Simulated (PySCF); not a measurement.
# C3H10Si: a look at the electrons

For C3H10Si, the scripts below analyse its density (charges, bond critical points, surface potential), see where an electron leaves and enters and measure its response to a uniform field.

Program: PySCF 2.14.0. Level of theory: levels as typed in each script, gas phase, geometry from GFN2-xTB. These are calculated values, not measurements.

## Step 1: Starting geometry

SMILES `C[SiH](C)C`, 14 atoms, charge 0, spin multiplicity 1.

Bond lengths: C1–Si2 1.903 Å, C1–H5 1.086 Å, C1–H6 1.087 Å, C1–H7 1.086 Å, Si2–C3 1.903 Å, Si2–C4 1.903 Å, Si2–H8 1.475 Å, C3–H9 1.086 Å, C3–H10 1.087 Å, C3–H11 1.086 Å, C4–H12 1.087 Å, C4–H13 1.086 Å, C4–H14 1.086 Å. Angles: Si2–C1–H5 111.3°, Si2–C1–H6 111.5°, Si2–C1–H7 111.3°, H5–C1–H6 107.5°, H5–C1–H7 107.5°, H6–C1–H7 107.4°, C1–Si2–C3 109.5°, C1–Si2–C4 109.5°, C1–Si2–H8 109.4°, C3–Si2–C4 109.5°, C3–Si2–H8 109.4°, C4–Si2–H8 109.4°, Si2–C3–H9 111.3°, Si2–C3–H10 111.5°, Si2–C3–H11 111.3°, H9–C3–H10 107.4°, H9–C3–H11 107.5°, H10–C3–H11 107.5° and more.

Geometry (Å):

| atom | x (Å) | y (Å) | z (Å) |
| --- | --- | --- | --- |
| C1 | -1.71635 | -0.52525 | -0.23339 |
| Si2 | -0.00009 | -0.00006 | 0.40007 |
| C3 | 1.31304 | -1.22383 | -0.23315 |
| C4 | 0.40332 | 1.74900 | -0.23307 |
| H5 | -1.97690 | -1.52086 | 0.11278 |
| H6 | -1.75481 | -0.53568 | -1.31921 |
| H7 | -2.48943 | 0.15406 | 0.11299 |
| H8 | -0.00061 | -0.00032 | 1.87535 |
| H9 | 2.30549 | -0.95166 | 0.11310 |
| H10 | 1.34320 | -1.25009 | -1.31897 |
| H11 | 1.11122 | -2.23299 | 0.11302 |
| H12 | 0.41354 | 1.78772 | -1.31888 |
| H13 | -0.32865 | 2.47239 | 0.11322 |
| H14 | 1.37814 | 2.07880 | 0.11335 |

## Step 2: Density, bond paths and surface potential (wB97X/def2-tzvp)

File input.py:

```python
import numpy as np
from pyscf import gto, scf, dft
from pyscf.scf import atom_ks, atom_hf
from scipy.linalg import block_diag

def solve(mol, dm0=None, hcore=None):
    mf = (dft.UKS if mol.spin else dft.RKS)(mol, xc='wb97x')
    mf.grids.level = 3
    mf = mf.density_fit(auxbasis='def2-universal-jkfit')
    mf.conv_tol, mf.max_cycle = 1e-8, 80
    if hcore is not None:
        mf.get_hcore = lambda *args: hcore
    mf.kernel(dm0)
    if not mf.converged:
        mf = mf.newton().run(mf.mo_coeff, mf.mo_occ, max_cycle=30)
    assert mf.converged, 'SCF not converged'
    return mf

mol = gto.M(atom='''
C     -1.71635    -0.52525    -0.23339
Si    -0.00009    -0.00006     0.40007
C      1.31304    -1.22383    -0.23315
C      0.40332     1.74900    -0.23307
H     -1.97690    -1.52086     0.11278
H     -1.75481    -0.53568    -1.31921
H     -2.48943     0.15406     0.11299
H     -0.00061    -0.00032     1.87535
H      2.30549    -0.95166     0.11310
H      1.34320    -1.25009    -1.31897
H      1.11122    -2.23299     0.11302
H      0.41354     1.78772    -1.31888
H     -0.32865     2.47239     0.11322
H      1.37814     2.07880     0.11335
''', basis='def2-tzvp', charge=0, spin=0, verbose=4)
mf = solve(mol)
mf.analyze()
# spherically averaged free atoms, for the promolecule
atm = atom_ks.get_atm_nrks(mol, xc='wb97x')
pro = block_diag(*[(atm[a[0]][2] * atm[a[0]][3]) @ atm[a[0]][2].T for a in mol._atom])
np.savez('result.npz', e=mf.e_tot, c=mf.mo_coeff, occ=mf.mo_occ, eps=mf.mo_energy, pro=pro, dip=mf.dip_moment(verbose=0), s2=mf.spin_square()[0])
```

On the command line:

```console
OMP_NUM_THREADS=1 python input.py
```

## Step 4: Removing and adding an electron (wB97X/def2-tzvp)

Edit input.py of step 2 so:

```diff
@@ -35,3 +35,12 @@
 mf = solve(mol)
-mf.analyze()
+out = dict(e0=mf.e_tot, dm0=mf.make_rdm1(), c=mf.mo_coeff, occ=mf.mo_occ, eps=mf.mo_energy)
+for name, dq, spin in [('cation', 1, 1)]:
+    ion = mol.copy().set(charge=mol.charge + dq, spin=spin).build()
+    mi = solve(ion)
+    if spin and dq > 0 and mol.nao < 130:
+        c, _, stable, _ = mi.stability(return_status=True)
+        if not stable:
+            mi = solve(ion, mi.make_rdm1(c, mi.mo_occ))
+    print(name, 'vertical energy change / eV', (mi.e_tot - mf.e_tot) * 27.211386)
+    out.update({'e_' + name: mi.e_tot, 'dm_' + name: mi.make_rdm1(), 's2_' + name: mi.spin_square()[0], 'eps_' + name: mi.mo_energy, 'occ_' + name: mi.mo_occ})
 # spherically averaged free atoms, for the promolecule
@@ -39,2 +48,2 @@
 pro = block_diag(*[(atm[a[0]][2] * atm[a[0]][3]) @ atm[a[0]][2].T for a in mol._atom])
-np.savez('result.npz', e=mf.e_tot, c=mf.mo_coeff, occ=mf.mo_occ, eps=mf.mo_energy, pro=pro, dip=mf.dip_moment(verbose=0), s2=mf.spin_square()[0])
+np.savez('result.npz', pro=pro, **out)
```

## Step 5: Response to an electric field (wB97X/def2-tzvp)

File input.py:

```python
import numpy as np
from pyscf import gto, scf, dft
from pyscf.scf import atom_ks, atom_hf
from scipy.linalg import block_diag

def solve(mol, dm0=None, hcore=None):
    mf = (dft.UKS if mol.spin else dft.RKS)(mol, xc='wb97x')
    mf.grids.level = 3
    mf = mf.density_fit(auxbasis='def2-universal-jkfit')
    mf.conv_tol, mf.max_cycle = 1e-8, 80
    if hcore is not None:
        mf.get_hcore = lambda *args: hcore
    mf.kernel(dm0)
    if not mf.converged:
        mf = mf.newton().run(mf.mo_coeff, mf.mo_occ, max_cycle=30)
    assert mf.converged, 'SCF not converged'
    return mf

mol = gto.M(atom='''
C     -1.71635    -0.52525    -0.23339
Si    -0.00009    -0.00006     0.40007
C      1.31304    -1.22383    -0.23315
C      0.40332     1.74900    -0.23307
H     -1.97690    -1.52086     0.11278
H     -1.75481    -0.53568    -1.31921
H     -2.48943     0.15406     0.11299
H     -0.00061    -0.00032     1.87535
H      2.30549    -0.95166     0.11310
H      1.34320    -1.25009    -1.31897
H      1.11122    -2.23299     0.11302
H      0.41354     1.78772    -1.31888
H     -0.32865     2.47239     0.11322
H      1.37814     2.07880     0.11335
''', basis='def2-tzvp', charge=0, spin=0, verbose=4)
field = np.array([0.004, 0.0, 0.0])  # atomic units
mol.set_common_orig(mol.atom_charges() @ mol.atom_coords() / mol.atom_charges().sum())
mf = solve(mol)
out = dict(dm0=mf.make_rdm1(), d0=mf.dip_moment(unit='AU'), e0=mf.e_tot)
for name, sign in (('p', 1), ('m', -1)):
    h = mf.get_hcore() + sign * np.einsum('x,xij->ij', field, mol.intor('int1e_r'))
    mi = solve(mol, mf.make_rdm1(), h)
    out.update({'dm' + name: mi.make_rdm1(), 'd' + name: mi.dip_moment(unit='AU'), 'e' + name: mi.e_tot})
# spherically averaged free atoms, for the promolecule
atm = atom_ks.get_atm_nrks(mol, xc='wb97x')
pro = block_diag(*[(atm[a[0]][2] * atm[a[0]][3]) @ atm[a[0]][2].T for a in mol._atom])
np.savez('result.npz', pro=pro, **out)
```

(Steps that only read results are left out.)

Before running it: what results should come out? Wanted: dipole moment; HOMO, LUMO; polarisability along the field.

**Answer**, as computed:

| quantity | value |
| --- | --- |
| dipole moment (wB97X/def2-tzvp) | 0.45 D |
| HOMO, LUMO (wB97X/def2-tzvp) | -10.90, 3.06 eV |
| polarisability along the field (wB97X/def2-tzvp) | 65.3 bohr³ |

At wB97X/def2-tzvp: The highest Hirshfeld charge is on Si2 (+0.40 e), the lowest on C1, C3 and C4 (−0.23 e). A measured dipole moment of C3H10Si is 0.525 D (NIST CCCBDB Release 22 (SRD 101), experimental dipoles); the calculated 0.45 D misses it by -0.08 D. The geometry is from GFN2-xTB, and vibration is left out. The geometry was not optimised at these levels.

**Sources of the measured values.**

From NIST CCCBDB Release 22 (SRD 101), experimental dipoles, for the gas of C3H10Si: dipole moment 0.525 D.

Run times: 3 timed runs behind this (inputs of 14 atoms) took 20 s to 1.7 min of wall time each, on one thread of Intel Xeon Platinum 8375C (Ice Lake). The hosts were shared with other jobs.
